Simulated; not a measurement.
# InP3: rattled cells

The task, for InP3: compute energies and forces of randomly disturbed cells.

Program: an electronic-structure code. Level of theory: DFT r2SCAN, scalar-relativistic, plane waves, PAW. These are calculated values, not measurements.

2 further runs of the same task are left out: 2 set aside as unsound or not needed. Runs told in other sessions of the task aren't counted.

**1. The starting structure**

It takes space group R-3m (No. 166, trigonal). Conventional cell: a = 7.483 Å, b = 7.483 Å, c = 10.108 Å, α = 90.00°, β = 90.00°, γ = 120.00°. In (site symmetry 3m) has 6 P at 2.66 to 2.92 Å in its first shell of neighbours. P (site symmetry m) is surrounded by 2 P at 2.21 Å and 2 In at 2.66 to 2.92 Å.

Coordinates:

```
CELL_PARAMETERS angstrom
3.74150 2.16016 3.36925
-3.74150 2.16016 3.36925
0.00000 -4.32031 3.36925
ATOMIC_POSITIONS crystal
In 0.27025 0.27025 0.27025
In 0.72975 0.72975 0.72975
P 0.79829 0.24470 0.79829
P 0.79829 0.79829 0.24470
P 0.24470 0.79829 0.79829
P 0.20171 0.75530 0.20171
P 0.75530 0.20171 0.20171
P 0.20171 0.20171 0.75530
```

It is the result of an earlier relaxation at this level (volume 20.42 Å³/atom; gap on the mesh: none (metal)).

**2. The reference cell**

The reference gives a free energy of -15779.7876 eV, pressure -0.01 GPa, largest force 0.010 eV/Å and gap on the mesh none (metal). It was computed beforehand with the settings of the runs below.

**3. Next: rattled cells**

All atoms are moved at random with no net shift, in some cells together with a random strain.

**4. Point rms move = 0.054 Å**

Input file input.yaml:

```yaml
crystal:
  lattice:
    - [3.7390633417, 2.1285368216, 3.3820057205]
    - [-3.7844887742, 2.2059760377, 3.3828006938]
    - [0.0443516122, -4.3628860277, 3.4005943234]
  atoms:
    - { symbol: In, position: [0.2705927439, 0.2607957282, 0.2635269847] }
    - { symbol: In, position: [0.7251802945, 0.7427633693, 0.7294212663] }
    - { symbol: P, position: [0.8038190127, 0.2474342921, 0.8024015836] }
    - { symbol: P, position: [0.7970734127, 0.8011715452, 0.2464354042] }
    - { symbol: P, position: [0.2502801803, 0.8046432482, 0.7919291967] }
    - { symbol: P, position: [0.1977382201, 0.7569553149, 0.2035804489] }
    - { symbol: P, position: [0.750797022, 0.1969743865, 0.2091888594] }
    - { symbol: P, position: [0.2045191139, 0.1892621157, 0.7535162563] }
basis:
  ecutwfc: 500
kpoints:
  mp_grid: { grid: [6, 6, 6] }
hamiltonian:
  xc: r2scan
scf:
  occupations: { method: gaussian, width: 0.15 }
output:
  forces: true
  stress: true
  eigenvalues: true
```

The run is started by

```console
$ dft run input.yaml --threads 2 --pin off --max-ram 5120MiB --backend cpu --events-out ev --progress --plain --runs-dir out
```

Log, cut to the lines that bear on the results:

```text
Warning: RAYON_NUM_THREADS=2 ignored (pool sized by the plan → 2); use --threads N
[...]
Pseudopotentials: kind: paw
Pseudopotential: In, paw, valence charge 13, recommended cutoff 500 eV (meta_gga), In.paw
Pseudopotential: P, paw, valence charge 5, recommended cutoff 500 eV (meta_gga), P.paw
Functional definition: r2SCAN
[...]
Crystal: 8 atoms, lattice volume = 166.456 Å³
Basis set: ecut = 500 eV, 4189 PW (Γ), exchange–correlation on 160×180×180 points (64 copies of the dense FFT grid, shifted against one another)
Bands: 36, of which v1, the nominal top of the filled ones, is band 28 counted from 1 (27 counted from 0)
Symmetry: 1 space group operations
Space group: P1 (ITA 1), of the structure as read, at distance tolerance 5.5e-5 Å
k-points: 112 of 216 (time reversal used)
[...]
SCF iter   1: F=—  HF=-15779.582140 eV  |F-HF|=—  |Δ(HF+E_count)|=         —  Δρ=6.68e-3  dr2=5.05e-2  dr2_τ=5.03e-2  ethr=1.77e-3  ⟨swp⟩=9.3  Hψ=22191  notcnv=0
[...]
SCF iter   7: F=-15779.650455 eV  HF=-15779.650455 eV  |F-HF|=2.25e-8  |Δ(HF+E_count)|=   1.30e-8  Δρ=4.60e-6  dr2=9.41e-8  dr2_τ=2.28e-9  ethr=1.79e-10  ⟨swp⟩=12.6  Hψ=21921  notcnv=0
[...]
SCF converged after 7 iterations
Free energy (F): -15779.650455 eV
[...]
E sigma→0 (E₀):  -15779.643088 eV
Entropy (-TS):   -0.014734 eV (-1.842 meV/atom)
Fermi energy:    7.659582 eV
[...]
--- Forces (eV/Å), atoms counted from 1 ---
  atom   1  In    -0.32927019    -0.06965026     0.12271516
  atom   2  In     0.44005569     0.02305127     0.06668710
  atom   3  P     -0.16898608    -0.34718422     0.01962916
  atom   4  P      0.06543507    -0.10912390    -0.22067412
  atom   5  P      0.35363013    -1.05193635    -0.43317646
  atom   6  P      0.33877329     0.39722366    -0.29183915
  atom   7  P     -0.01025708     0.62207674     0.09685013
  atom   8  P     -0.68938726     0.53553344     0.63980540
[...]
--- Stress (GPa, compression-positive) ---
        0.388926       0.762348       0.399326
        0.762348      -2.043119       1.758895
        0.399326       1.758895       0.066775
  P = ⅓ Tr σ = -0.5291 GPa (-5.291 kbar)
--- Band table (eV; the first three rows and the last of 112) ---
[...]
```

It took 72 s on 2 threads of Arm Neoverse V1, shared host; peak memory 1.1 GiB.

**5. rms move = 0.130 Å**

Input file input.yaml:

```yaml
crystal:
  lattice:
    - [3.7294467807, 2.1379553526, 3.2676881601]
    - [-3.6042299305, 1.9970562619, 3.2189726644]
    - [-0.0594137668, -4.4378991813, 3.4375231391]
  atoms:
    - { symbol: In, position: [0.2522335718, 0.2952992248, 0.2473998058] }
    - { symbol: In, position: [0.7464124838, 0.7285590531, 0.7174515106] }
    - { symbol: P, position: [0.7749915495, 0.228586689, 0.8045636533] }
    - { symbol: P, position: [0.8112852832, 0.792777577, 0.2582057859] }
    - { symbol: P, position: [0.2408514116, 0.8058058807, 0.7903947064] }
    - { symbol: P, position: [0.2232031642, 0.7539691769, 0.1953812405] }
    - { symbol: P, position: [0.7640845276, 0.1994227596, 0.2212603184] }
    - { symbol: P, position: [0.1869380082, 0.1955796389, 0.7653429792] }
basis:
  ecutwfc: 500
kpoints:
  mp_grid: { grid: [6, 6, 6] }
hamiltonian:
  xc: r2scan
scf:
  occupations: { method: gaussian, width: 0.15 }
output:
  forces: true
  stress: true
  eigenvalues: true
```

The run is started by

```console
$ dft run input.yaml --threads 2 --pin off --max-ram 5120MiB --backend cpu --events-out ev --progress --plain --runs-dir out
```

Log, cut to the lines that bear on the results:

```text
Warning: RAYON_NUM_THREADS=2 ignored (pool sized by the plan → 2); use --threads N
[...]
[... 4 set-up lines as earlier in the session ...]
[...]
Crystal: 8 atoms, lattice volume = 157.614 Å³
Basis set: ecut = 500 eV, 4001 PW (Γ), exchange–correlation on 160×160×180 points (64 copies of the dense FFT grid, shifted against one another)
Bands: 36, of which v1, the nominal top of the filled ones, is band 28 counted from 1 (27 counted from 0)
[... 1 set-up line as earlier in the session ...]
Space group: P1 (ITA 1), of the structure as read, at distance tolerance 5.4e-5 Å
k-points: 112 of 216 (time reversal used)
[...]
SCF converged after 8 iterations
Free energy (F): -15778.908800 eV
[...]
E sigma→0 (E₀):  -15778.901765 eV
Entropy (-TS):   -0.014071 eV (-1.759 meV/atom)
Fermi energy:    8.530648 eV
[...]
--- Forces (eV/Å), atoms counted from 1 ---
  atom   1  In     1.72404412    -1.12260120    -0.20439753
  atom   2  In    -0.15017872    -0.39260458    -0.29612798
  atom   3  P     -0.01069199    -0.44050811     1.22422825
  atom   4  P      0.64289221    -0.08909047    -0.65451298
  atom   5  P      1.95812412    -1.33537820    -0.54800041
  atom   6  P     -1.38314991     0.79732881     0.45496363
  atom   7  P     -1.04190608     0.83804493    -0.71896779
  atom   8  P     -1.73912569     1.74481747     0.74282196
[...]
--- Stress (GPa, compression-positive) ---
        8.207840      -5.519616      -5.555087
       -5.519616       1.829768       5.783588
       -5.555087       5.783588       3.358937
  P = ⅓ Tr σ = 4.4655 GPa (44.655 kbar)
--- Band table (eV; the first three rows and the last of 112) ---
[...]
```

Run time: 69 s. Hardware: 2 threads of Arm Neoverse V1, shared host; peak memory 1 GiB.

**6. All points together**

The scan, with free energies counted from the undisturbed cell:

```
rms move (Å)  ΔE (meV/atom)  largest force (eV/Å)  shortest distance (Å)  pressure (GPa)
       0.000            0.0                  0.01                   2.21             0.0
       0.054           17.1                  1.19                   2.13            -0.5
       0.130          109.8                  2.57                   2.04             4.5
```

**7. Summary of results**

| quantity | value |
| --- | --- |
| costliest cell | 109.8 meV/atom at an rms move of 0.130 Å |

**Reading.** The cost runs from 17.1 to 109.8 meV/atom. Energy over the square of the rms move lies between 5.8 and 6.6 eV/Å² per atom; a harmonic solid under isotropic random moves would keep it roughly constant, while strain and close contacts change it.
